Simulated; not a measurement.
**SiO2 (P4_2/mnm): cell relaxations under several functionals**

A script is to give cell relaxations under several functionals; the system is SiO2 (P4_2/mnm).

All numbers are computed with an electronic-structure code, driven from Python. The levels of theory stand in the script.

## Step 1: Starting point

It takes space group P4_2/mnm (No. 136, tetragonal). The conventional cell has a = 4.177 Å, b = 4.177 Å, c = 2.665 Å, α = 90.00°, β = 90.00°, γ = 90.00°. Si (site symmetry mmm) is surrounded by 6 O at 1.76 to 1.81 Å. Around O (site symmetry m2m) lie 3 Si at 1.76 to 1.81 Å.

Input file sio2.xyz:

```xyz
6
Lattice="4.1773 0.0 0.0 0.0 4.1773 0.0 0.0 0.0 2.6652" Properties=species:S:1:pos:R:3 pbc="T T T"
Si    0.00000000    0.00000000    0.00000000
Si    2.08865000    2.08865000    1.33260000
O     1.27783607    1.27783607    0.00000000
O     0.81081393    3.36648607    1.33260000
O     2.89946393    2.89946393    0.00000000
O     3.36648607    0.81081393    1.33260000
```

## Step 2: Script

The input, sio2_lattice.py:

```python
import dft as az
import numpy as np

KGRID = (4, 4, 6)
TOLERANCE = 1e-09

def edges_and_angles(cell):
    cell = np.asarray(cell)
    a, b, c = np.linalg.norm(cell, axis=1)
    cosines = cell[1] @ cell[2] / (b * c), cell[0] @ cell[2] / (a * c), cell[0] @ cell[1] / (a * b)
    return (a, b, c, *np.degrees(np.arccos(cosines)))


def main() -> None:
    crystal = az.Crystal.from_extxyz('sio2.xyz')

    calc = crystal.calculation()
    calc = calc.kpoints(*KGRID)
    calc = calc.occupations(az.OccupationsMethod.FIXED)
    calc = calc.scf(tolerance=TOLERANCE)
    calc = calc.relax(cell=True)

    levels = [('pbe', 'none'), ('rpbe', 'none'), ('r2scan', 'none')]
    print('level            a       b       c    alpha   beta  gamma  V/atom  steps')
    for name, dispersion in levels:
        seen = []
        run = calc.functional(name, dispersion=dispersion).session().plan()
        done = run.execute(on_event=lambda e: seen.append(e) if e['event'] == 'relax_step' else None)
        cell = done.lattice.cell_ang
        label = name if dispersion == 'none' else f'{name}+{dispersion}'
        print('{:13s} {:7.4f} {:7.4f} {:7.4f} {:6.2f} {:6.2f} {:6.2f}'.format(label, *edges_and_angles(cell)), f'{abs(np.linalg.det(cell)) / len(done.lattice.sites):7.3f} {len(seen):5d}')


if __name__ == '__main__':
    main()
```

## Step 3: Launch

Command:

```console
$ python sio2_lattice.py
```

What it wrote:

```text
level            a       b       c    alpha   beta  gamma  V/atom  steps
DeckWarning: basis.ecutwfc = 420 eV, auto-derived from the records' recommended cutoffs: set by Si (normal level)
DeckWarning: relax.cell: scf.convergence.dr2_threshold = 1e-9 eV is looser than the 6e-10 eV advised for a relaxation that steers and ends on the stress (1e-10 eV for each atom of the cell: 6). What an SCF threshold leaves in a stress goes as its square root, and in the free energy as the threshold itself, and one threshold admits the most on a small cell: of the crystals measured, under no hybrid functional and no lock of the moments, on runs that ended without the residual-converged pass, on stresses that held no estimate of that error, the worst erred by over 100 MPa in a component at 1e-7 eV an atom and by under 5 at 1e-10. Set scf.convergence.dr2_threshold to 6e-10 eV or tighter. The [...]
pbe            4.2357  4.2357  2.6906  90.00  90.00  90.00   8.045     9
rpbe           4.2735  4.2735  2.6997  90.00  90.00  90.00   8.217    10
DeckWarning: basis.ecutwfc = 500 eV, auto-derived from the records' recommended cutoffs: set by Si (their level for a meta-GGA)
r2scan         4.1852  4.1852  2.6689  90.00  90.00  90.00   7.791     6
```

(Warnings from the package without file and line, shortened.)

It took 37 s on 1 thread of Arm Neoverse V2, shared host; peak memory 0.5 GiB.

## Step 4: The runs side by side

The 3 runs, in the order started:

| run | functional | energy (eV/atom) | final volume (Å³/atom) | pressure (GPa) | gap on the mesh (eV) | SCF cycles in all | CPU time (s) |
| --- | --- | --- | --- | --- | --- | --- | --- |
| 1 | pbe | -591.1697 | 8.05 | 0.03 | 5.04 | 50 | 9.8 |
| 2 | rpbe | -593.2860 | 8.22 | 0.01 | 4.81 | 57 | 11 |
| 3 | r2scan | -593.2228 | 7.79 | -0.01 | 6.51 | 31 | 15 |

Totals under unlike functionals or potentials can't be compared directly.

## Step 5: Path of the relaxation of run 1

The steps of the relaxation:

| step | energy from step 1 (eV/cell) | largest force component (eV/Å) | pressure (GPa) | volume (Å³) |
| --- | --- | --- | --- | --- |
| 1 | 0.0000 | 0.0576 | 11.22 | 46.51 |
| 2 | -0.0329 | 0.0033 | 6.11 | 47.21 |
| 3 | -0.0449 | 0.0254 | 0.24 | 48.11 |
| 4 | -0.0446 | 0.0168 | 0.05 | 48.18 |
| 5 | -0.0446 | 0.0017 | 0.00 | 48.18 |
| 6 | -0.0447 | 0.0002 | 0.00 | 48.18 |
| 7 | -0.0572 | 0.0005 | 0.51 | 48.18 |
| 8 | -0.0568 | 0.0000 | 0.02 | 48.27 |
| 9 | -0.0574 | 0.0001 | 0.03 | 48.27 |

Step 1 is the start. Steps 7, 9 each repeat the geometry before them on a plane-wave basis chosen anew, so the energy can jump there without any move.

|  | before | after | change |
| --- | --- | --- | --- |
| a (Å) | 4.177 | 4.236 | +1.4 % |
| b (Å) | 4.177 | 4.236 | +1.4 % |
| c (Å) | 2.665 | 2.691 | +1.0 % |
| volume (Å³/atom) | 7.75 | 8.05 | +3.8 % |
| shortest distance (Å) | 1.758 | 1.774 | +0.9 % |
| space group (0.01 Å) | P4_2/mnm | P4_2/mnm | same |

The run keeps the 16 symmetry operations of the start, so it could not have lowered the symmetry.

## Step 6: The relaxation of run 3, step by step

Relaxation path:

```csv
step,E - E(step 1) (eV/cell),largest force component (eV/Å),pressure (GPa),volume (Å³)
1,0.0000,0.0005,1.61,46.51
2,-0.0007,0.0039,0.90,46.61
3,-0.0010,0.0044,0.00,46.74
4,-0.0010,0.0014,0.02,46.74
5,-0.0010,0.0000,0.00,46.75
6,-0.0012,0.0000,-0.01,46.75
```

Step 1 is the start. Step 6 repeats the geometry before it on a plane-wave basis chosen anew for that cell, so its energy need not be comparable with the rows above.

|  | before | after | change |
| --- | --- | --- | --- |
| a (Å) | 4.177 | 4.185 | +0.2 % |
| b (Å) | 4.177 | 4.185 | +0.2 % |
| c (Å) | 2.665 | 2.669 | +0.1 % |
| volume (Å³/atom) | 7.75 | 7.79 | +0.5 % |
| shortest distance (Å) | 1.758 | 1.760 | +0.1 % |
| space group (0.01 Å) | P4_2/mnm | P4_2/mnm | same |

Forces and stress were held to the start's 16 operations: a distortion of lower symmetry was not tested.

## Step 7: Outcome

| quantity | value |
| --- | --- |
| runs compared | 3 |
| relaxed volume | 7.79 (r2scan) to 8.22 Å³/atom (rpbe) |
| gap on the mesh | 4.81 (rpbe) to 6.51 eV (r2scan) |

From smallest to largest: r2SCAN (7.79 Å³ an atom, +0.5 % against the start), PBE (8.05 Å³ an atom, +3.8 % against the start) and RPBE (8.22 Å³ an atom, +6.0 % against the start). The spread is 5.5 % in volume. In run 1, the volume grew by 3.8 % over 6 moves, and the space group stayed P4_2/mnm. In run 3, over 4 moves the cell grew by 0.5 % in volume, and the space group stayed P4_2/mnm.
